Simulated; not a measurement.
# C2H9BO: one molecule under many settings

Aim: run C2H9BO under a spread of inputs, and see what each costs and gives.

The runs use an electronic-structure code, Gaussian basis; the settings change from run to run.

### 1 The geometry

The geometry comes from an earlier relaxation with PBE0-D4 in a triple-zeta def2 set; it is a stationary point, not always the lowest conformer.

13 atoms, charge 0, spin multiplicity 1.

Atoms are counted from 1 here; the program's logs count them from 0.

Bond lengths: B1–O2 1.631 Å, B1–H5 1.207 Å, B1–H6 1.207 Å, B1–H7 1.215 Å, O2–C3 1.427 Å, O2–C4 1.427 Å, C3–H8 1.086 Å, C3–H9 1.093 Å, C3–H10 1.091 Å, C4–H11 1.086 Å, C4–H12 1.091 Å, C4–H13 1.093 Å. Angles: O2–B1–H5 103.5°, O2–B1–H6 103.5°, O2–B1–H7 104.1°, H5–B1–H6 115.0°, H5–B1–H7 114.4°, H6–B1–H7 114.4°, B1–O2–C3 112.9°, B1–O2–C4 112.9°, C3–O2–C4 112.5°, O2–C3–H8 106.7°, O2–C3–H9 109.8°, O2–C3–H10 108.8°, H8–C3–H9 109.9°, H8–C3–H10 110.8°, H9–C3–H10 110.8°, O2–C4–H11 106.7°, O2–C4–H12 108.8°, O2–C4–H13 109.8° and more.

Coordinates:

```xyz
13
charge 0, multiplicity 1
B    -0.55713    1.10803   -0.87218
O    -0.36882   -0.07766    0.23122
C     0.57181    0.25732    1.25002
C    -0.10336   -1.34839   -0.36013
H    -1.43463    0.68985   -1.58767
H    -0.85603    2.06843   -0.20500
H     0.53083    1.18838   -1.40757
H     0.24980    1.20531    1.67164
H     1.56859    0.36333    0.81315
H     0.56273   -0.52699    2.00859
H    -0.90180   -1.53292   -1.07327
H    -0.10114   -2.10743    0.42379
H     0.85955   -1.32195   -0.87760
```

### 2 wB97X/aug-cc-pVDZ

Set apart from the defaults: density fitting with cc-pVTZ-jkfit, the search for lower states set to light.

Contents of in.yaml:

```yaml
crystal:
  periodic: [false, false, false]
  atoms:
    - {symbol: B, position_ang: [-0.557129, 1.108033, -0.872179]}
    - {symbol: O, position_ang: [-0.368818, -0.077657, 0.231220]}
    - {symbol: C, position_ang: [0.571805, 0.257323, 1.250016]}
    - {symbol: C, position_ang: [-0.103359, -1.348392, -0.360127]}
    - {symbol: H, position_ang: [-1.434633, 0.689846, -1.587671]}
    - {symbol: H, position_ang: [-0.856033, 2.068426, -0.204998]}
    - {symbol: H, position_ang: [0.530831, 1.188378, -1.407569]}
    - {symbol: H, position_ang: [0.249801, 1.205310, 1.671642]}
    - {symbol: H, position_ang: [1.568588, 0.363331, 0.813148]}
    - {symbol: H, position_ang: [0.562732, -0.526991, 2.008594]}
    - {symbol: H, position_ang: [-0.901802, -1.532920, -1.073269]}
    - {symbol: H, position_ang: [-0.101135, -2.107433, 0.423786]}
    - {symbol: H, position_ang: [0.859551, -1.321952, -0.877596]}
basis:
  gaussian: {orbitals: aug-cc-pVDZ, fitting: {mean_field: cc-pVTZ-jkfit}}
hamiltonian: {xc: {name: wB97X}}
scf: {lower_state_search: light}
output: {forces: true}
```

The run is started by

```console
$ dft run in.yaml --threads 4 --pin off --events-out ev --progress --plain --max-ram 10444MiB
```

The log of the run, shortened:

```text
Functional definition: wB97X
  name "wB97X"
  cite "Chai & Head-Gordon, J. Chem. Phys. 128, 084106 (2008) doi:10.1063/1.2834918"
  cite "Becke, J. Chem. Phys. 107, 8554 (1997) doi:10.1063/1.475007"
[...]
  # The coefficients of nought are those of the uniform gas.
[...]
      + exact_x_lr(omega)
[...]
      + integral(e_c_pw_opposite_spin*poly(b97_u_opposite, 1, cos1, cos2, cos3, cos4))
586 factors; integrals over basis functions are off by at most 2.3e-1 eV
586 factors; integrals over basis functions are off by at most 3.7e-3 eV
[...]
mean field -4942.32729994 eV, -181.6271782429 hartree, gradient 2.7e-5 eV, S^2 0.000000; 0 other end points of the search recorded, 0 dependent functions left out
[...]
reference -4942.32722933 eV, -181.6271756480 hartree; 17, 17 occupied and 156, 156 virtual orbitals, 586 factors
Total energy: -4942.32722933 eV, -181.6271756480 hartree
Atom 0 at    -0.557129     1.108033    -0.872179 Å, force    -0.072054     0.226713    -0.195865 eV/Å
Atom 1 at    -0.368818    -0.077657     0.231220 Å, force    -0.126742    -0.126087     0.178878 eV/Å
Atom 2 at     0.571805     0.257323     1.250016 Å, force     0.031615    -0.000326     0.052401 eV/Å
Atom 3 at    -0.103359    -1.348392    -0.360127 Å, force     0.006366    -0.060347    -0.007824 eV/Å
Atom 4 at    -1.434633     0.689846    -1.587671 Å, force    -0.151574    -0.081303    -0.116436 eV/Å
Atom 5 at    -0.856033     2.068426    -0.204998 Å, force    -0.050785     0.158556     0.124123 eV/Å
Atom 6 at     0.530831     1.188378    -1.407569 Å, force     0.208068    -0.002038    -0.085127 eV/Å
Atom 7 at     0.249801     1.205310     1.671642 Å, force    -0.065236     0.192069     0.098734 eV/Å
Atom 8 at     1.568588     0.363331     0.813148 Å, force     0.198724     0.012787    -0.100852 eV/Å
Atom 9 at     0.562732    -0.526991     2.008594 Å, force    -0.007389    -0.146875     0.142899 eV/Å
Atom 10 at    -0.901802    -1.532920    -1.073269 Å, force    -0.166840    -0.049595    -0.143469 eV/Å
Atom 11 at    -0.101135    -2.107433     0.423786 Å, force    -0.004700    -0.140775     0.149081 eV/Å
Atom 12 at     0.859551    -1.321952    -0.877596 Å, force     0.200546     0.017220    -0.096542 eV/Å
Dipole moment:     0.359126    -0.717173     0.564565 e Å
```

It took 4 s on 4 threads of Arm Neoverse V2, shared host; peak memory 0.43 GiB.

Largest force 0.308 eV/Å, dipole 4.71 D.

### 3 wB97/cc-pVDZ

Options: atoms shaken by 0.08 Å, the search for lower states set to full.

Contents of in.yaml:

```yaml
crystal:
  periodic: [false, false, false]
  atoms:
    - {symbol: B, position_ang: [-0.566745, 1.045428, -0.811099]}
    - {symbol: O, position_ang: [-0.263065, 0.012754, 0.125400]}
    - {symbol: C, position_ang: [0.471237, 0.261421, 1.379106]}
    - {symbol: C, position_ang: [-0.143112, -1.225920, -0.399792]}
    - {symbol: H, position_ang: [-1.452730, 0.749723, -1.713098]}
    - {symbol: H, position_ang: [-0.799015, 2.059294, -0.153465]}
    - {symbol: H, position_ang: [0.520690, 1.233803, -1.306489]}
    - {symbol: H, position_ang: [0.170282, 1.195012, 1.747500]}
    - {symbol: H, position_ang: [1.614305, 0.184010, 0.784271]}
    - {symbol: H, position_ang: [0.622502, -0.563522, 1.981942]}
    - {symbol: H, position_ang: [-0.978268, -1.473866, -1.115394]}
    - {symbol: H, position_ang: [-0.012509, -1.991227, 0.548287]}
    - {symbol: H, position_ang: [0.882678, -1.285297, -1.026349]}
basis:
  gaussian: {orbitals: cc-pVDZ}
hamiltonian: {xc: {name: wB97}}
scf: {lower_state_search: full}
output: {forces: true}
```

The command is unchanged.

The log of the run, shortened:

```text
Functional definition: wB97
  name "wB97"
  cite "Chai & Head-Gordon, J. Chem. Phys. 128, 084106 (2008) doi:10.1063/1.2834918"
  cite "Becke, J. Chem. Phys. 107, 8554 (1997) doi:10.1063/1.475007"
[...]
  # The coefficients of nought are those of the uniform gas.
[...]
      + integral(e_c_pw_opposite_spin*poly(b97_u_opposite, 1, cos1, cos2, cos3, cos4))
1171 factors; their error is unknown
418 factors; integrals over basis functions are off by at most 2.7e-5 eV
[...]
mean field -4939.98385297 eV, -181.5410581551 hartree, gradient 5.2e-5 eV, S^2 0.000000; 0 other end points of the search recorded, 0 dependent functions left out
[...]
reference -4939.98384366 eV, -181.5410578134 hartree; 17, 17 occupied and 84, 84 virtual orbitals, 1171 factors
Total energy: -4939.98384366 eV, -181.5410578134 hartree
[...]
Atom 3 at    -0.143112    -1.225920    -0.399792 Å, force     2.981709    -4.865464    -0.131031 eV/Å
Atom 4 at    -1.452730     0.749723    -1.713098 Å, force     0.817673    -0.076434     1.342700 eV/Å
Atom 5 at    -0.799015     2.059294    -0.153465 Å, force    -0.393230    -0.113149    -0.012987 eV/Å
Atom 6 at     0.520690     1.233803    -1.306489 Å, force     0.562798     0.230290    -0.819311 eV/Å
Atom 7 at     0.170282     1.195012     1.747500 Å, force    -0.366865     1.603148     0.715307 eV/Å
Atom 8 at     1.614305     0.184010     0.784271 Å, force    -2.497162     1.363642     2.327166 eV/Å
Atom 9 at     0.622502    -0.563522     1.981942 Å, force    -1.053021    -2.282279     1.763083 eV/Å
Atom 10 at    -0.978268    -1.473866    -1.115394 Å, force     0.542684     0.287610     0.948063 eV/Å
Atom 11 at    -0.012509    -1.991227     0.548287 Å, force    -0.653846     1.462165    -2.611046 eV/Å
Atom 12 at     0.882678    -1.285297    -1.026349 Å, force    -1.952018     0.101363     1.174005 eV/Å
Dipole moment:     0.323760    -0.814611     0.785305 e Å
```

Run time: 2.4 s. Hardware: 4 threads of Arm Neoverse V2, shared host.

Largest force 8.129 eV/Å, dipole 5.65 D.

### 4 B97/STO-3G

Options: relativity set to scalar.

Contents of in.yaml:

```yaml
crystal:
  periodic: [false, false, false]
  atoms:
    - {symbol: B, position_ang: [-0.557129, 1.108033, -0.872179]}
    - {symbol: O, position_ang: [-0.368818, -0.077657, 0.231220]}
    - {symbol: C, position_ang: [0.571805, 0.257323, 1.250016]}
    - {symbol: C, position_ang: [-0.103359, -1.348392, -0.360127]}
    - {symbol: H, position_ang: [-1.434633, 0.689846, -1.587671]}
    - {symbol: H, position_ang: [-0.856033, 2.068426, -0.204998]}
    - {symbol: H, position_ang: [0.530831, 1.188378, -1.407569]}
    - {symbol: H, position_ang: [0.249801, 1.205310, 1.671642]}
    - {symbol: H, position_ang: [1.568588, 0.363331, 0.813148]}
    - {symbol: H, position_ang: [0.562732, -0.526991, 2.008594]}
    - {symbol: H, position_ang: [-0.901802, -1.532920, -1.073269]}
    - {symbol: H, position_ang: [-0.101135, -2.107433, 0.423786]}
    - {symbol: H, position_ang: [0.859551, -1.321952, -0.877596]}
basis:
  gaussian: {orbitals: STO-3G}
hamiltonian: {xc: {name: B97}, pseudopotentials: {relativity: scalar}}
output: {forces: true}
```

Same command.

The log of the run, shortened:

```text
Functional definition: B97
  name "B97"
  cite "Becke, J. Chem. Phys. 107, 8554 (1997) doi:10.1063/1.475007"
[...]
      + integral(e_c_pw_opposite_spin*poly(b97_u_opposite, cos0, cos1, cos2))
410 factors; integrals over basis functions are off by at most 3.9e-5 eV
[...]
mean field -4882.24029329 eV, -179.4190214771 hartree, gradient 1.2e-5 eV, S^2 0.000000; 0 other end points of the search recorded, 0 dependent functions left out
[...]
reference -4882.24030860 eV, -179.4190220395 hartree; 17, 17 occupied and 12, 12 virtual orbitals, 410 factors
Total energy: -4882.24030860 eV, -179.4190220395 hartree
Relativity: scalar
Atom 0 at    -0.557129     1.108033    -0.872179 Å, force    -0.010539     0.491341    -0.485613 eV/Å
Atom 1 at    -0.368818    -0.077657     0.231220 Å, force    -2.213435     1.787187    -0.854035 eV/Å
[...]
Atom 3 at    -0.103359    -1.348392    -0.360127 Å, force     0.489265    -1.129414    -0.348769 eV/Å
Atom 4 at    -1.434633     0.689846    -1.587671 Å, force     0.659358     0.293109     0.564374 eV/Å
Atom 5 at    -0.856033     2.068426    -0.204998 Å, force     0.222553    -0.747971    -0.479764 eV/Å
Atom 6 at     0.530831     1.188378    -1.407569 Å, force    -0.904541    -0.062944     0.441173 eV/Å
Atom 7 at     0.249801     1.205310     1.671642 Å, force    -0.198801     0.715029     0.360079 eV/Å
Atom 8 at     1.568588     0.363331     0.813148 Å, force     0.772870     0.099678    -0.113169 eV/Å
Atom 9 at     0.562732    -0.526991     2.008594 Å, force     0.093353    -0.486384     0.588322 eV/Å
Atom 10 at    -0.901802    -1.532920    -1.073269 Å, force    -0.581498    -0.194750    -0.551782 eV/Å
Atom 11 at    -0.101135    -2.107433     0.423786 Å, force     0.038676    -0.617234     0.457095 eV/Å
Atom 12 at     0.859551    -1.321952    -0.877596 Å, force     0.652822    -0.185348    -0.399438 eV/Å
Dipole moment:     0.399979    -0.781588     0.611686 e Å
```

It took 1 s on 4 threads of Arm Neoverse V2, shared host.

Largest force 2.970 eV/Å, dipole 5.14 D.

### 5 PBE0/def2-mTZVP

Set apart from the defaults: density fitting with cc-pVTZ-jkfit, a grid of angular degree 11, D3(BJ) dispersion.

Edit in.yaml of step 4 so:

```diff
@@ -17,4 +17,4 @@
 basis:
-  gaussian: {orbitals: STO-3G}
-hamiltonian: {xc: {name: B97}, pseudopotentials: {relativity: scalar}}
+  gaussian: {orbitals: def2-mTZVP, fitting: {mean_field: cc-pVTZ-jkfit}, final_grid: {core_spheres: 5, valence_spheres: 4, degree: 11}}
+hamiltonian: {xc: {name: PBE0}, dispersion: d3bj}
 output: {forces: true}
```

Launched as before.

The log of the run, shortened:

```text
Functional definition: PBE0
  name "PBE0"
  cite "Adamo & Barone, J. Chem. Phys. 110, 6158 (1999) doi:10.1063/1.478522"
  cite "Perdew, Burke & Ernzerhof, Phys. Rev. Lett. 77, 3865 (1996) doi:10.1103/PhysRevLett.77.3865"
  parent pbe
[...]
586 factors; integrals over basis functions are off by at most 2.0e-1 eV
[...]
mean field -4938.60228014 eV, -181.4902862904 hartree, gradient 3.7e-5 eV, S^2 0.000000; 0 other end points of the search recorded, 0 dependent functions left out
[...]
reference -4938.60231594 eV, -181.4902876061 hartree; 17, 17 occupied and 91, 91 virtual orbitals, 586 factors
Total energy: -4938.78966293 eV, -181.4971724808 hartree
Atom 0 at    -0.557129     1.108033    -0.872179 Å, force     0.111584    -0.022404    -0.024418 eV/Å
Atom 1 at    -0.368818    -0.077657     0.231220 Å, force    -0.110221     0.031091     0.015117 eV/Å
[...]
Atom 3 at    -0.103359    -1.348392    -0.360127 Å, force    -0.046396     0.051234    -0.104791 eV/Å
Atom 4 at    -1.434633     0.689846    -1.587671 Å, force    -0.013348     0.065368     0.015931 eV/Å
Atom 5 at    -0.856033     2.068426    -0.204998 Å, force    -0.042568    -0.004312    -0.053647 eV/Å
Atom 6 at     0.530831     1.188378    -1.407569 Å, force    -0.021118    -0.026169     0.035127 eV/Å
Atom 7 at     0.249801     1.205310     1.671642 Å, force    -0.015893    -0.074679     0.031589 eV/Å
Atom 8 at     1.568588     0.363331     0.813148 Å, force     0.024305    -0.050647    -0.033357 eV/Å
Atom 9 at     0.562732    -0.526991     2.008594 Å, force     0.049867    -0.006229     0.053320 eV/Å
Atom 10 at    -0.901802    -1.532920    -1.073269 Å, force     0.003765    -0.029168     0.077433 eV/Å
Atom 11 at    -0.101135    -2.107433     0.423786 Å, force     0.023687    -0.069470    -0.009446 eV/Å
Atom 12 at     0.859551    -1.321952    -0.877596 Å, force     0.052956     0.017195     0.034807 eV/Å
Dipole moment:     0.363208    -0.723722     0.569384 e Å
```

Run time: 0.45 s. Hardware: 4 threads of Arm Neoverse V2, shared host.

Largest force 0.126 eV/Å, dipole 4.75 D.

### 6 SPW92/def2-mTZVP

Set apart from the defaults: high accuracy.

Edit in.yaml of step 5 so:

```diff
@@ -17,4 +17,4 @@
 basis:
-  gaussian: {orbitals: def2-mTZVP, fitting: {mean_field: cc-pVTZ-jkfit}, final_grid: {core_spheres: 5, valence_spheres: 4, degree: 11}}
-hamiltonian: {xc: {name: PBE0}, dispersion: d3bj}
-output: {forces: true}
+  gaussian: {orbitals: def2-mTZVP}
+hamiltonian: {xc: {name: SPW92}}
+accuracy: high
```

Same command.

The log of the run:

```text
Functional definition: SPW92
  name "SPW92"
  cite "Dirac, Proc. Camb. Phil. Soc. 26, 376 (1930) doi:10.1017/S0305004100016108"
  cite "Slater, Phys. Rev. 81, 385 (1951) doi:10.1103/PhysRev.81.385"
  cite "Perdew & Wang, Phys. Rev. B 45, 13244 (1992) doi:10.1103/PhysRevB.45.13244"
  exchange = slater_x
  correlation = pw_c
2394 factors; integrals over basis functions are off by at most 3.9e-9 eV
mean field evaluation 1: about -4890.1300 eV, gradient 6.4e1 eV
mean field evaluation 2: about -4880.9196 eV, gradient 8.6e1 eV
mean field evaluation 4: about -4900.3458 eV, gradient 8.5e0 eV
mean field evaluation 8: about -4900.4488 eV, gradient 7.1e-2 eV
mean field evaluation 16: about -4900.4489 eV, gradient 5.7e-6 eV
mean field -4900.44886053 eV, -180.0881739809 hartree, gradient 2.1e-8 eV, S^2 0.000000; 0 other end points of the search recorded, 0 dependent functions left out
reference -4900.44886466 eV, -180.0881741325 hartree; 17, 17 occupied and 91, 91 virtual orbitals, 2394 factors
Total energy: -4900.44886466 eV, -180.0881741325 hartree
```

It took 1.6 s on 4 threads of Arm Neoverse V2, shared host; peak memory 0.32 GiB.

### 7 r2SCAN0/cc-pVTZ-DK

This run has atoms shaken by 0.15 Å, D3(BJ) dispersion, high accuracy.

Contents of in.yaml:

```yaml
crystal:
  periodic: [false, false, false]
  atoms:
    - {symbol: B, position_ang: [-0.307808, 1.088202, -0.862357]}
    - {symbol: O, position_ang: [-0.311202, 0.018739, 0.367593]}
    - {symbol: C, position_ang: [0.375696, -0.033335, 1.164964]}
    - {symbol: C, position_ang: [0.107706, -1.283430, 0.007421]}
    - {symbol: H, position_ang: [-1.626965, 0.807044, -1.355302]}
    - {symbol: H, position_ang: [-0.858695, 2.259903, -0.196358]}
    - {symbol: H, position_ang: [0.658096, 1.320059, -1.537918]}
    - {symbol: H, position_ang: [0.532007, 1.161204, 1.605627]}
    - {symbol: H, position_ang: [1.458061, 0.314430, 0.753910]}
    - {symbol: H, position_ang: [0.458180, -0.661849, 2.126903]}
    - {symbol: H, position_ang: [-0.815158, -1.662141, -0.914629]}
    - {symbol: H, position_ang: [-0.059749, -2.235646, 0.369846]}
    - {symbol: H, position_ang: [1.033359, -1.375283, -0.871791]}
basis:
  gaussian: {orbitals: cc-pVTZ-DK}
hamiltonian: {xc: {name: r2SCAN0}, dispersion: d3bj}
accuracy: high
output: {forces: true}
```

The command is unchanged.

The log of the run, shortened:

```text
Warning: the engine holds no damping parameters fitted to this dispersion correction and functional, so the run takes those fitted to r2scan0 beside the three-body term, which d3bj leaves out (hamiltonian.dispersion, under Limitations)
Functional definition: r2SCAN0
  name "r2SCAN0"
  cite "Bursch, Neugebauer, Ehlert & Grimme, J. Chem. Phys. 156, 134105 (2022) doi:10.1063/5.0086040"
  cite "Furness, Kaplan, Ning, Perdew & Sun, J. Phys. Chem. Lett. 11, 8208 (2020) doi:10.1021/acs.jpclett.0c02405"
  cite "Furness, Kaplan, Ning, Perdew & Sun, J. Phys. Chem. Lett. 11, 9248 (2020) doi:10.1021/acs.jpclett.0c03077"
  parent r2scan
[...]
4593 factors; integrals over basis functions are off by at most 4.8e-9 eV
[...]
mean field -4932.02040245 eV, -181.2484067465 hartree, gradient 5.6e-8 eV, S^2 0.000000; 0 other end points of the search recorded, 0 dependent functions left out
[...]
reference -4932.02040323 eV, -181.2484067751 hartree; 17, 17 occupied and 229, 229 virtual orbitals, 4593 factors
[...]
Atom 2 at     0.375696    -0.033335     1.164964 Å, force    28.829454     9.360288    30.692244 eV/Å
Atom 3 at     0.107706    -1.283430     0.007421 Å, force    -1.823439    -3.829093   -13.319103 eV/Å
Atom 4 at    -1.626965     0.807044    -1.355302 Å, force     3.214885    -0.074386     0.300668 eV/Å
Atom 5 at    -0.858695     2.259903    -0.196358 Å, force     1.907077    -2.368644    -0.791159 eV/Å
Atom 6 at     0.658096     1.320059    -1.537918 Å, force     0.125096    -0.968190     0.588503 eV/Å
Atom 7 at     0.532007     1.161204     1.605627 Å, force    -1.236695    -2.098670     0.658210 eV/Å
Atom 8 at     1.458061     0.314430     0.753910 Å, force    -0.333848    -2.265617     1.150891 eV/Å
Atom 9 at     0.458180    -0.661849     2.126903 Å, force    -0.838633     0.527173    -1.773917 eV/Å
Atom 10 at    -0.815158    -1.662141    -0.914629 Å, force     1.982213     1.324504     1.830792 eV/Å
Atom 11 at    -0.059749    -2.235646     0.369846 Å, force    -0.122917    -0.769801     3.238410 eV/Å
Atom 12 at     1.033359    -1.375283    -0.871791 Å, force    -2.495176     1.204747     3.437878 eV/Å
Dipole moment:     0.314216    -0.916396     0.339290 e Å
```

Run time: 22 s. Hardware: 4 threads of Arm Neoverse V2, shared host; peak memory 1.9 GiB.

Largest force 43.137 eV/Å, dipole 4.93 D.

### 8 PBEsol/pcseg-2

Set apart from the defaults: charge -1, multiplicity 2, a point charge of 2.00 e beside it, D4 dispersion, the search for lower states set to off.

Contents of in.yaml:

```yaml
crystal:
  periodic: [false, false, false]
  atoms:
    - {symbol: B, position_ang: [-0.557129, 1.108033, -0.872179]}
    - {symbol: O, position_ang: [-0.368818, -0.077657, 0.231220]}
    - {symbol: C, position_ang: [0.571805, 0.257323, 1.250016]}
    - {symbol: C, position_ang: [-0.103359, -1.348392, -0.360127]}
    - {symbol: H, position_ang: [-1.434633, 0.689846, -1.587671]}
    - {symbol: H, position_ang: [-0.856033, 2.068426, -0.204998]}
    - {symbol: H, position_ang: [0.530831, 1.188378, -1.407569]}
    - {symbol: H, position_ang: [0.249801, 1.205310, 1.671642]}
    - {symbol: H, position_ang: [1.568588, 0.363331, 0.813148]}
    - {symbol: H, position_ang: [0.562732, -0.526991, 2.008594]}
    - {symbol: H, position_ang: [-0.901802, -1.532920, -1.073269]}
    - {symbol: H, position_ang: [-0.101135, -2.107433, 0.423786]}
    - {symbol: H, position_ang: [0.859551, -1.321952, -0.877596]}
basis:
  gaussian: {orbitals: pcseg-2, point_charges: [{charge: 2.00, position_ang: [6.293, -0.112, 0.156]}]}
total_charge: -1
magnetization: {spin_polarized: true, initial_magnetization: 1}
hamiltonian: {xc: {name: PBEsol}, dispersion: d4}
scf: {lower_state_search: off}
```

The command is unchanged.

The log of the run, shortened:

```text
Functional definition: PBEsol
  name "PBEsol"
  cite "Perdew et al., Phys. Rev. Lett. 100, 136406 (2008) doi:10.1103/PhysRevLett.100.136406"
  cite "Perdew, Burke & Ernzerhof, Phys. Rev. Lett. 77, 3865 (1996) doi:10.1103/PhysRevLett.77.3865"
  parent pbesol
[...]
1120 factors; their error is unknown
[...]
mean field -4922.16338395 eV, -180.8861679981 hartree, gradient 7.1e-6 eV, S^2 0.750281; 0 other end points of the search recorded, 0 dependent functions left out
reference -4922.16343774 eV, -180.8861699746 hartree; 18, 17 occupied and 228, 229 virtual orbitals, 1120 factors
Total energy: -4922.24534889 eV, -180.8891801541 hartree
Checks for a lower state left out: stability, starts, cluster_reference, orbital_swaps, neighbouring_geometries, increment
```

Run time: 1.9 s. Hardware: 4 threads of Arm Neoverse V2, shared host; peak memory 0.3 GiB.

⟨S²⟩ 0.750.

(Part 1 of 2 ends here.)
